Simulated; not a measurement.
# C₄H₄Cl₂F₆O₂Si: a spread of methods and bases

Aim: run C₄H₄Cl₂F₆O₂Si under a spread of inputs, and see what each costs and gives.

The runs use an electronic-structure code, Gaussian basis; the settings change from run to run.

## Step 1: The molecule

The geometry comes from an earlier relaxation with PBE0-D4 in a triple-zeta def2 set; it is a stationary point, not always the lowest conformer.

SMILES `FC(F)(F)CO[Si](Cl)(Cl)OCC(F)(F)F`, 19 atoms, charge 0, spin multiplicity 1.

Atoms are counted from 1 here; the program's logs count them from 0.

Bond lengths: F1–C2 1.336 Å, C2–F3 1.338 Å, C2–F4 1.332 Å, C2–C5 1.514 Å, C5–O6 1.402 Å, C5–H16 1.093 Å, C5–H17 1.094 Å, O6–Si7 1.622 Å, Si7–Cl8 2.020 Å, Si7–Cl9 2.020 Å, Si7–O10 1.622 Å, O10–C11 1.402 Å, C11–C12 1.514 Å, C11–H18 1.094 Å, C11–H19 1.093 Å, C12–F13 1.338 Å, C12–F14 1.336 Å, C12–F15 1.332 Å. Angles: F1–C2–F3 107.9°, F1–C2–F4 108.1°, F1–C2–C5 109.5°, F3–C2–F4 107.5°, F3–C2–C5 111.6°, F4–C2–C5 112.0°, C2–C5–O6 108.7°, C2–C5–H16 108.0°, C2–C5–H17 107.5°, O6–C5–H16 110.5°, O6–C5–H17 112.9°, H16–C5–H17 109.1°, C5–O6–Si7 125.8°, O6–Si7–Cl8 105.4°, O6–Si7–Cl9 111.5°, O6–Si7–O10 111.9°, Cl8–Si7–Cl9 111.4°, Cl8–Si7–O10 111.5° and more.

## Step 2: CAM-B3LYP/cc-pVTZ

This run has finite nuclei.

Contents of in.yaml:

```yaml
crystal:
  periodic: [false, false, false]
  atoms:
    - {symbol: F, position_ang: [0.073145, 2.307683, 2.581348]}
    - {symbol: C, position_ang: [-0.650605, 1.308516, 2.068237]}
    - {symbol: F, position_ang: [0.025370, 0.169875, 2.260207]}
    - {symbol: F, position_ang: [-1.786007, 1.222482, 2.758977]}
    - {symbol: C, position_ang: [-0.898616, 1.568092, 0.597697]}
    - {symbol: O, position_ang: [-1.653562, 0.508564, 0.074554]}
    - {symbol: Si, position_ang: [-1.434396, -0.188415, -1.373552]}
    - {symbol: Cl, position_ang: [-2.754638, -1.716020, -1.437469]}
    - {symbol: Cl, position_ang: [-1.749251, 1.119720, -2.880301]}
    - {symbol: O, position_ang: [0.089046, -0.710441, -1.568894]}
    - {symbol: C, position_ang: [0.772649, -1.584122, -0.711099]}
    - {symbol: C, position_ang: [2.200926, -1.104145, -0.566145]}
    - {symbol: F, position_ang: [2.256168, 0.128047, -0.047405]}
    - {symbol: F, position_ang: [2.866113, -1.924672, 0.252126]}
    - {symbol: F, position_ang: [2.839907, -1.076760, -1.734259]}
    - {symbol: H, position_ang: [-1.447691, 2.508916, 0.509258]}
    - {symbol: H, position_ang: [0.076867, 1.675031, 0.113992]}
    - {symbol: H, position_ang: [0.336310, -1.624466, 0.291381]}
    - {symbol: H, position_ang: [0.796665, -2.592283, -1.132355]}
basis:
  gaussian: {orbitals: cc-pVTZ, nuclear_model: gaussian}
hamiltonian: {xc: {name: CAM-B3LYP}}
output: {forces: true}
```

The run is started by

```console
dft run in.yaml --threads 11 --pin off --events-out ev --progress --plain --max-ram 174080MiB --backend cuda --devices 0, --max-vram 75GiB
```

Standard output, cut to the lines that bear on the results:

```text
Functional definition: CAM-B3LYP
  name "CAM-B3LYP"
  cite "Yanai, Tew & Handy, Chem. Phys. Lett. 393, 51 (2004) doi:10.1016/j.cplett.2004.06.011"
  cite "Iikura, Tsuneda, Yanai & Hirao, J. Chem. Phys. 115, 3540 (2001) doi:10.1063/1.1383587"
  cite "Becke, Phys. Rev. A 38, 3098 (1988) doi:10.1103/PhysRevA.38.3098"
  cite "Lee, Yang & Parr, Phys. Rev. B 37, 785 (1988) doi:10.1103/PhysRevB.37.785"
  cite "Vosko, Wilk & Nusair, Can. J. Phys. 58, 1200 (1980) doi:10.1139/p80-159"
[...]
  # Exact exchange under (alpha + beta erf(omega r))/r, Becke's under what is left of 1/r.
[...]
2966 factors; their error is unknown
609 factors; integrals over basis functions are off by at most 7.1e-6 eV
[...]
mean field -57542.22352038 eV, -2114.6377108539 hartree, gradient 5.8e-5 eV, S^2 0.000000; 0 other end points of the search recorded, 0 dependent functions left out
[...]
reference -57542.22368412 eV, -2114.6377168712 hartree; 73, 73 occupied and 445, 445 virtual orbitals, 2966 factors
Total energy: -57542.22368412 eV, -2114.6377168712 hartree
Atom 0 at     0.073145     2.307683     2.581348 Å, force     0.041411     0.052515     0.038575 eV/Å
Atom 1 at    -0.650605     1.308516     2.068237 Å, force    -0.050882     0.055627    -0.133696 eV/Å
Atom 2 at     0.025370     0.169875     2.260207 Å, force     0.057306    -0.084383     0.006017 eV/Å
Atom 3 at    -1.786007     1.222482     2.758977 Å, force    -0.054736    -0.003755     0.034279 eV/Å
Atom 4 at    -0.898616     1.568092     0.597697 Å, force     0.093250     0.211507     0.075170 eV/Å
Atom 5 at    -1.653562     0.508564     0.074554 Å, force    -0.017361    -0.002130     0.065546 eV/Å
Atom 6 at    -1.434396    -0.188415    -1.373552 Å, force    -0.006142    -0.001950    -0.010850 eV/Å
Atom 7 at    -2.754638    -1.716020    -1.437469 Å, force    -0.143618    -0.171872    -0.016476 eV/Å
Atom 8 at    -1.749251     1.119720    -2.880301 Å, force    -0.043574     0.146271    -0.163804 eV/Å
Atom 9 at     0.089046    -0.710441    -1.568894 Å, force     0.058774     0.008694    -0.018898 eV/Å
Atom 10 at     0.772649    -1.584122    -0.711099 Å, force     0.105207    -0.183933     0.114228 eV/Å
Atom 11 at     2.200926    -1.104145    -0.566145 Å, force    -0.126728    -0.077516    -0.036832 eV/Å
Atom 12 at     2.256168     0.128047    -0.047405 Å, force    -0.004027     0.090746     0.045291 eV/Å
Atom 13 at     2.866113    -1.924672     0.252126 Å, force     0.046648    -0.042322     0.047144 eV/Å
Atom 14 at     2.839907    -1.076760    -1.734259 Å, force     0.032252     0.000867    -0.057590 eV/Å
Atom 15 at    -1.447691     2.508916     0.509258 Å, force     0.052433    -0.095896     0.017378 eV/Å
Atom 16 at     0.076867     1.675031     0.113992 Å, force    -0.090968    -0.022679     0.050296 eV/Å
Atom 17 at     0.336310    -1.624466     0.291381 Å, force     0.044205     0.017293    -0.094963 eV/Å
Atom 18 at     0.796665    -2.592283    -1.132355 Å, force     0.006549     0.102916     0.039184 eV/Å
Dipole moment:    -0.114603    -0.015696    -0.111753 e Å
```

It took 7.5 s on 1 × H100 with 11 threads of AMD EPYC 7R13, shared host.

Largest force 0.243 eV/Å, dipole 0.77 D.

## Step 3: B97M-V/def2-mTZVP

Edit in.yaml of step 2 so:

```diff
@@ -23,4 +23,3 @@
 basis:
-  gaussian: {orbitals: cc-pVTZ, nuclear_model: gaussian}
-hamiltonian: {xc: {name: CAM-B3LYP}}
-output: {forces: true}
+  gaussian: {orbitals: def2-mTZVP}
+hamiltonian: {xc: {name: B97M-V}}
```

Launched as before.

Standard output, cut to the lines that bear on the results:

```text
Functional definition: B97M-V
  name "B97M-V"
  cite "Mardirossian & Head-Gordon, J. Chem. Phys. 142, 074111 (2015) doi:10.1063/1.4907719"
  cite "Becke, J. Chem. Phys. 107, 8554 (1997) doi:10.1063/1.475007"
  cite "Vydrov & Van Voorhis, J. Chem. Phys. 133, 244103 (2010) doi:10.1063/1.3521275"
  # Of w^i u^j: cxij and so on, Table III.
[...]
  gx(w, u) = cx00 + cx01*u + cx02*u^2 + (cx10 + cx11*u)*w
  gss(w, u) = css00 + css02*u^2 + css10*w + (css32*w^3 + css42*w^4)*u^2
  gos(w, u) = cos00 + cos01*u + cos03*u^3 + cos10*w + cos32*w^3*u^2
[...]
      + integral(e_c_pw_mod_opposite_spin*gos(b97_w_opposite, b97_u_opposite)) + vv10(b, c)
2746 factors; their error is unknown
[...]
mean field -57532.16258029 eV, -2114.2679781252 hartree, gradient 2.9e-5 eV, S^2 0.000000; 0 other end points of the search recorded, 0 dependent functions left out
reference -57532.16264877 eV, -2114.2679806420 hartree; 73, 73 occupied and 243, 243 virtual orbitals, 2746 factors
Total energy: -57532.16264877 eV, -2114.2679806420 hartree
```

Wall time 4 s (1 × H100 with 11 threads of AMD EPYC 7R13, shared host).

## Step 4: wB97M-V/6-31++G**

Options: multiplicity 3, relativity set to scalar, the search for lower states set to light.

Edit in.yaml of step 3 so:

```diff
@@ -23,3 +23,6 @@
 basis:
-  gaussian: {orbitals: def2-mTZVP}
-hamiltonian: {xc: {name: B97M-V}}
+  gaussian: {orbitals: "6-31++G**"}
+magnetization: {spin_polarized: true, initial_magnetization: 2}
+hamiltonian: {xc: {name: wB97M-V}, pseudopotentials: {relativity: scalar}}
+scf: {lower_state_search: light}
+output: {forces: true}
```

Same command.

Standard output:

```text
Functional definition: wB97M-V
  name "wB97M-V"
  cite "Mardirossian & Head-Gordon, J. Chem. Phys. 144, 214110 (2016) doi:10.1063/1.4952647"
  cite "Becke, J. Chem. Phys. 107, 8554 (1997) doi:10.1063/1.475007"
  cite "Vydrov & Van Voorhis, J. Chem. Phys. 133, 244103 (2010) doi:10.1063/1.3521275"
  # Of w^i u^j: cxij and so on, Table III.
  parameter omega = 0.3/bohr
  parameter cx = 0.15
  parameter cx01 = 1.007
  parameter cx10 = 0.259
  parameter css00 = 0.443
  parameter css04 = -1.437
  parameter css10 = -4.535
  parameter css20 = -3.390
  parameter css43 = 4.278
  parameter cos00 = 1.000
  parameter cos10 = 1.358
  parameter cos20 = 2.924
  parameter cos21 = -8.812
  parameter cos60 = -1.390
  parameter cos61 = 9.142
  parameter b = 6.0
  parameter c = 0.01
  gx(w, u) = 1 - cx + cx01*u + cx10*w
  gss(w, u) = css00 + css04*u^4 + css10*w + css20*w^2 + css43*w^4*u^3
  gos(w, u) = cos00 + cos10*w + (cos20 + cos21*u)*w^2 + (cos60 + cos61*u)*w^6
  exchange = spin_sum(e_x_unif_sr(omega)*gx(b97_w, b97_u_x)) + cx*exact_x_sr(omega) + exact_x_lr(omega)
  correlation = spin_sum(e_c_pw_mod_same_spin*gss(b97_w, b97_u_same))
      + integral(e_c_pw_mod_opposite_spin*gos(b97_w_opposite, b97_u_opposite)) + vv10(b, c)
2733 factors; integrals over basis functions are off by at most 1.2e-3 eV
706 factors; integrals over basis functions are off by at most 2.5e-5 eV
mean field evaluation 1: about -57606.2405 eV, gradient 6.0e1 eV
mean field evaluation 2: about -57593.7963 eV, gradient 8.4e1 eV
mean field evaluation 4: about -57620.4217 eV, gradient 3.9e0 eV
mean field evaluation 8: about -57620.9833 eV, gradient 1.2e0 eV
mean field evaluation 16: about -57621.0631 eV, gradient 8.5e-2 eV
mean field evaluation 32: about -57621.0645 eV, gradient 4.9e-3 eV
mean field evaluation 64: about -57621.0645 eV, gradient 2.2e-5 eV
mean field evaluation 96: about -57621.0386 eV, gradient 1.3e0 eV
mean field -57621.06446268 eV, -2117.5350620432 hartree, gradient 1.1e-6 eV, S^2 2.006429; 6 other end points of the search recorded, 0 dependent functions left out
the calculation of the forces begins
reference -57621.06455691 eV, -2117.5350655059 hartree; 74, 72 occupied and 247, 249 virtual orbitals, 2733 factors
Total energy: -57621.06455691 eV, -2117.5350655059 hartree
Relativity: scalar
Atom 0 at     0.073145     2.307683     2.581348 Å, force     0.357143     0.473968     0.286693 eV/Å
Atom 1 at    -0.650605     1.308516     2.068237 Å, force    -0.106638     0.108368    -0.556869 eV/Å
Atom 2 at     0.025370     0.169875     2.260207 Å, force     0.311464    -0.524972     0.053785 eV/Å
Atom 3 at    -1.786007     1.222482     2.758977 Å, force    -0.520797    -0.035496     0.313350 eV/Å
Atom 4 at    -0.898616     1.568092     0.597697 Å, force     0.314487     0.332356     0.321937 eV/Å
Atom 5 at    -1.653562     0.508564     0.074554 Å, force    -0.122709     0.321923     1.289136 eV/Å
Atom 6 at    -1.434396    -0.188415    -1.373552 Å, force     1.394720     0.176588     1.338265 eV/Å
Atom 7 at    -2.754638    -1.716020    -1.437469 Å, force    -2.970201    -3.701140     0.150203 eV/Å
Atom 8 at    -1.749251     1.119720    -2.880301 Å, force    -0.455032     3.247401    -3.447594 eV/Å
Atom 9 at     0.089046    -0.710441    -1.568894 Å, force     1.311926    -0.155810    -0.137358 eV/Å
Atom 10 at     0.772649    -1.584122    -0.711099 Å, force     0.369817    -0.240491     0.333598 eV/Å
Atom 11 at     2.200926    -1.104145    -0.566145 Å, force    -0.541171    -0.191791    -0.065671 eV/Å
Atom 12 at     2.256168     0.128047    -0.047405 Å, force    -0.009045     0.563227     0.239997 eV/Å
Atom 13 at     2.866113    -1.924672     0.252126 Å, force     0.359324    -0.383172     0.401365 eV/Å
Atom 14 at     2.839907    -1.076760    -1.734259 Å, force     0.290692     0.007999    -0.536455 eV/Å
Atom 15 at    -1.447691     2.508916     0.509258 Å, force    -0.060226     0.026786     0.007043 eV/Å
Atom 16 at     0.076867     1.675031     0.113992 Å, force     0.094858    -0.015686    -0.029254 eV/Å
Atom 17 at     0.336310    -1.624466     0.291381 Å, force    -0.028025     0.024128     0.094064 eV/Å
Atom 18 at     0.796665    -2.592283    -1.132355 Å, force     0.009411    -0.034187    -0.056235 eV/Å
Dipole moment:    -0.148470    -0.019046    -0.143950 e Å
```

Wall time 22 s (1 × H100 with 11 threads of AMD EPYC 7R13, shared host); peak host memory 1.6 GiB.

Largest force 4.758 eV/Å, dipole 1.00 D, ⟨S²⟩ 2.006.

## Step 5: wB97/6-31G*

This run has multiplicity 3, atoms shaken by 0.08 Å, density fitting with cc-pVTZ-jkfit, the search for lower states set to off.

Contents of in.yaml:

```yaml
crystal:
  periodic: [false, false, false]
  atoms:
    - {symbol: F, position_ang: [0.090288, 2.497079, 2.501180]}
    - {symbol: C, position_ang: [-0.665236, 1.242252, 2.090031]}
    - {symbol: F, position_ang: [-0.000768, 0.177585, 2.124638]}
    - {symbol: F, position_ang: [-1.685621, 1.359709, 2.766903]}
    - {symbol: C, position_ang: [-0.961521, 1.448258, 0.664784]}
    - {symbol: O, position_ang: [-1.661244, 0.474538, -0.014914]}
    - {symbol: Si, position_ang: [-1.411312, -0.090894, -1.352148]}
    - {symbol: Cl, position_ang: [-2.632474, -1.625363, -1.498094]}
    - {symbol: Cl, position_ang: [-1.709993, 1.078991, -2.900947]}
    - {symbol: O, position_ang: [0.048650, -0.792497, -1.467136]}
    - {symbol: C, position_ang: [0.816013, -1.546709, -0.694612]}
    - {symbol: C, position_ang: [2.160223, -1.220642, -0.471531]}
    - {symbol: F, position_ang: [2.218123, 0.025446, -0.045158]}
    - {symbol: F, position_ang: [2.931652, -1.986377, 0.192790]}
    - {symbol: F, position_ang: [2.879773, -1.065604, -1.671576]}
    - {symbol: H, position_ang: [-1.362818, 2.501705, 0.424956]}
    - {symbol: H, position_ang: [-0.007978, 1.684347, 0.282021]}
    - {symbol: H, position_ang: [0.356692, -1.533517, 0.446434]}
    - {symbol: H, position_ang: [0.775749, -2.562198, -1.181607]}
basis:
  gaussian: {orbitals: "6-31G*", fitting: {mean_field: cc-pVTZ-jkfit}}
magnetization: {spin_polarized: true, initial_magnetization: 2}
hamiltonian: {xc: {name: wB97}}
scf: {lower_state_search: off}
output: {forces: true}
```

The run is started by

```console
dft run in.yaml --threads 11 --pin off --events-out ev --progress --plain --max-ram 174080MiB --backend cpu
```

Standard output, cut to the lines that bear on the results:

```text
Functional definition: wB97
  name "wB97"
  cite "Chai & Head-Gordon, J. Chem. Phys. 128, 084106 (2008) doi:10.1063/1.2834918"
  cite "Becke, J. Chem. Phys. 107, 8554 (1997) doi:10.1063/1.475007"
[...]
  # The coefficients of nought are those of the uniform gas.
[...]
      + integral(e_c_pw_opposite_spin*poly(b97_u_opposite, 1, cos1, cos2, cos3, cos4))
[...]
1431 factors; integrals over basis functions are off by at most 1.6e-1 eV
1431 factors; integrals over basis functions are off by at most 1.1e-6 eV
[...]
mean field -57518.53538163 eV, -2113.7671878113 hartree, gradient 2.1e-6 eV, S^2 2.006123; 0 other end points of the search recorded, 0 dependent functions left out
[...]
reference -57518.53537316 eV, -2113.7671874999 hartree; 74, 72 occupied and 171, 173 virtual orbitals, 1431 factors
Total energy: -57518.53537316 eV, -2113.7671874999 hartree
[...]
Atom 11 at     2.160223    -1.220642    -0.471531 Å, force     3.361642     3.111406    -5.100175 eV/Å
Atom 12 at     2.218123     0.025446    -0.045158 Å, force    -0.235481     1.782836     2.453374 eV/Å
Atom 13 at     2.931652    -1.986377     0.192790 Å, force     1.432209    -2.490851     2.938894 eV/Å
Atom 14 at     2.879773    -1.065604    -1.671576 Å, force    -0.392037    -0.873956    -0.743067 eV/Å
Atom 15 at    -1.362818     2.501705     0.424956 Å, force    -0.522646    -1.592828     1.013913 eV/Å
Atom 16 at    -0.007978     1.684347     0.282021 Å, force     1.911298    -0.813859    -1.233314 eV/Å
Atom 17 at     0.356692    -1.533517     0.446434 Å, force    -0.061924    -0.058784    -2.265817 eV/Å
Atom 18 at     0.775749    -2.562198    -1.181607 Å, force    -0.182384     0.206887     0.019025 eV/Å
Dipole moment:    -0.132002    -0.407416     0.243457 e Å
Checks for a lower state left out: stability, starts, cluster_reference, orbital_swaps, neighbouring_geometries, increment
```

It took 11 s on 11 threads of AMD EPYC 7R13, shared host; peak memory 1.7 GiB.

Largest force 8.856 eV/Å, dipole 2.37 D, ⟨S²⟩ 2.006.

## Step 6: revPBE0/def2-SVPD

Options: high accuracy, the search for lower states set to full.

Contents of in.yaml:

```yaml
crystal:
  periodic: [false, false, false]
  atoms:
    - {symbol: F, position_ang: [0.073145, 2.307683, 2.581348]}
    - {symbol: C, position_ang: [-0.650605, 1.308516, 2.068237]}
    - {symbol: F, position_ang: [0.025370, 0.169875, 2.260207]}
    - {symbol: F, position_ang: [-1.786007, 1.222482, 2.758977]}
    - {symbol: C, position_ang: [-0.898616, 1.568092, 0.597697]}
    - {symbol: O, position_ang: [-1.653562, 0.508564, 0.074554]}
    - {symbol: Si, position_ang: [-1.434396, -0.188415, -1.373552]}
    - {symbol: Cl, position_ang: [-2.754638, -1.716020, -1.437469]}
    - {symbol: Cl, position_ang: [-1.749251, 1.119720, -2.880301]}
    - {symbol: O, position_ang: [0.089046, -0.710441, -1.568894]}
    - {symbol: C, position_ang: [0.772649, -1.584122, -0.711099]}
    - {symbol: C, position_ang: [2.200926, -1.104145, -0.566145]}
    - {symbol: F, position_ang: [2.256168, 0.128047, -0.047405]}
    - {symbol: F, position_ang: [2.866113, -1.924672, 0.252126]}
    - {symbol: F, position_ang: [2.839907, -1.076760, -1.734259]}
    - {symbol: H, position_ang: [-1.447691, 2.508916, 0.509258]}
    - {symbol: H, position_ang: [0.076867, 1.675031, 0.113992]}
    - {symbol: H, position_ang: [0.336310, -1.624466, 0.291381]}
    - {symbol: H, position_ang: [0.796665, -2.592283, -1.132355]}
basis:
  gaussian: {orbitals: def2-SVPD}
hamiltonian: {xc: {name: revPBE0}}
accuracy: high
scf: {lower_state_search: full}
```

The run is started by

```console
dft run in.yaml --threads 11 --pin off --events-out ev --progress --plain --max-ram 174080MiB --backend cuda --devices 0, --max-vram 75GiB
```

Standard output, cut to the lines that bear on the results:

```text
Functional definition: revPBE0
  name "revPBE0"
  cite "Zhang & Yang, Phys. Rev. Lett. 80, 890 (1998) doi:10.1103/PhysRevLett.80.890"
  cite "Adamo & Barone, J. Chem. Phys. 110, 6158 (1999) doi:10.1063/1.478522"
  cite "Perdew, Burke & Ernzerhof, Phys. Rev. Lett. 77, 3865 (1996) doi:10.1103/PhysRevLett.77.3865"
[...]
7407 factors; integrals over basis functions are off by at most 1.2e-8 eV
[...]
mean field -57492.19779632 eV, -2112.7992994034 hartree, gradient 5.9e-8 eV, S^2 0.000000; 0 other end points of the search recorded, 0 dependent functions left out
reference -57492.19780151 eV, -2112.7992995941 hartree; 73, 73 occupied and 301, 301 virtual orbitals, 7407 factors
Total energy: -57492.19780151 eV, -2112.7992995941 hartree
```

It took 8 s on 1 × H100 with 11 threads of AMD EPYC 7R13, shared host; peak host memory 1.8 GiB.

## Step 7: r2SCAN50/STO-3G

Options: atoms shaken by 0.15 Å, D4 dispersion.

Contents of in.yaml:

```yaml
crystal:
  periodic: [false, false, false]
  atoms:
    - {symbol: F, position_ang: [0.107037, 2.147488, 2.655149]}
    - {symbol: C, position_ang: [-0.739068, 1.396620, 2.039112]}
    - {symbol: F, position_ang: [-0.006204, 0.281749, 2.341082]}
    - {symbol: F, position_ang: [-1.722872, 1.220471, 2.880861]}
    - {symbol: C, position_ang: [-0.882815, 1.517678, 0.505515]}
    - {symbol: O, position_ang: [-1.786552, 0.683027, 0.123815]}
    - {symbol: Si, position_ang: [-1.476632, -0.043167, -1.375154]}
    - {symbol: Cl, position_ang: [-2.730537, -1.660902, -1.391139]}
    - {symbol: Cl, position_ang: [-2.036680, 1.311992, -2.884561]}
    - {symbol: O, position_ang: [0.124260, -0.592966, -1.732508]}
    - {symbol: C, position_ang: [0.782289, -1.638626, -0.735825]}
    - {symbol: C, position_ang: [2.283631, -0.956733, -0.535195]}
    - {symbol: F, position_ang: [2.344029, -0.037711, 0.115995]}
    - {symbol: F, position_ang: [3.078893, -2.013962, 0.322254]}
    - {symbol: F, position_ang: [2.795090, -0.757647, -1.680134]}
    - {symbol: H, position_ang: [-1.342552, 2.572454, 0.382879]}
    - {symbol: H, position_ang: [-0.243173, 1.513311, 0.090077]}
    - {symbol: H, position_ang: [0.342061, -1.783159, 0.410085]}
    - {symbol: H, position_ang: [0.705682, -2.407756, -1.127021]}
basis:
  gaussian: {orbitals: STO-3G}
hamiltonian: {xc: {name: r2SCAN50}, dispersion: d4}
output: {forces: true}
```

The run is started by

```console
dft run in.yaml --threads 11 --pin off --events-out ev --progress --plain --max-ram 174080MiB --backend cpu
```

Standard output, cut to the lines that bear on the results:

```text
Functional definition: r2SCAN50
  name "r2SCAN50"
  cite "Bursch, Neugebauer, Ehlert & Grimme, J. Chem. Phys. 156, 134105 (2022) doi:10.1063/5.0086040"
  cite "Furness, Kaplan, Ning, Perdew & Sun, J. Phys. Chem. Lett. 11, 8208 (2020) doi:10.1021/acs.jpclett.0c02405"
  cite "Furness, Kaplan, Ning, Perdew & Sun, J. Phys. Chem. Lett. 11, 9248 (2020) doi:10.1021/acs.jpclett.0c03077"
  parent r2scan
[...]
1247 factors; integrals over basis functions are off by at most 3.6e-5 eV
[...]
mean field -56805.24825000 eV, -2087.5543692072 hartree, gradient 4.6e-5 eV, S^2 0.000000; 0 other end points of the search recorded, 0 dependent functions left out
[...]
reference -56805.24825334 eV, -2087.5543693300 hartree; 73, 73 occupied and 18, 18 virtual orbitals, 1247 factors
Total energy: -56805.48523671 eV, -2087.5630783081 hartree
[...]
Atom 9 at     0.124260    -0.592966    -1.732508 Å, force     0.067182    -1.326318     2.991629 eV/Å
Atom 10 at     0.782289    -1.638626    -0.735825 Å, force    -1.021565    19.932693    10.617905 eV/Å
Atom 11 at     2.283631    -0.956733    -0.535195 Å, force    -2.163221   -24.098871    -4.804114 eV/Å
Atom 12 at     2.344029    -0.037711     0.115995 Å, force     0.000247    19.921362    13.927986 eV/Å
Atom 13 at     3.078893    -2.013962     0.322254 Å, force    -2.201129     2.567251    -3.371438 eV/Å
Atom 14 at     2.795090    -0.757647    -1.680134 Å, force     3.201752     0.185840    -6.444180 eV/Å
Atom 15 at    -1.342552     2.572454     0.382879 Å, force     1.353882    -1.076607     0.071326 eV/Å
Atom 16 at    -0.243173     1.513311     0.090077 Å, force    32.650196    -0.114964   -19.034398 eV/Å
Atom 17 at     0.342061    -1.783159     0.410085 Å, force     0.965570     1.063601    -4.086041 eV/Å
Atom 18 at     0.705682    -2.407756    -1.127021 Å, force    -0.600780   -16.768336    -8.668402 eV/Å
Dipole moment:     0.285684     0.248281     0.088777 e Å
```

Run time: 2.2 s. Hardware: 11 threads of AMD EPYC 7R13, shared host.

Largest force 37.794 eV/Å, dipole 1.87 D.

[end of part 1 of 2]
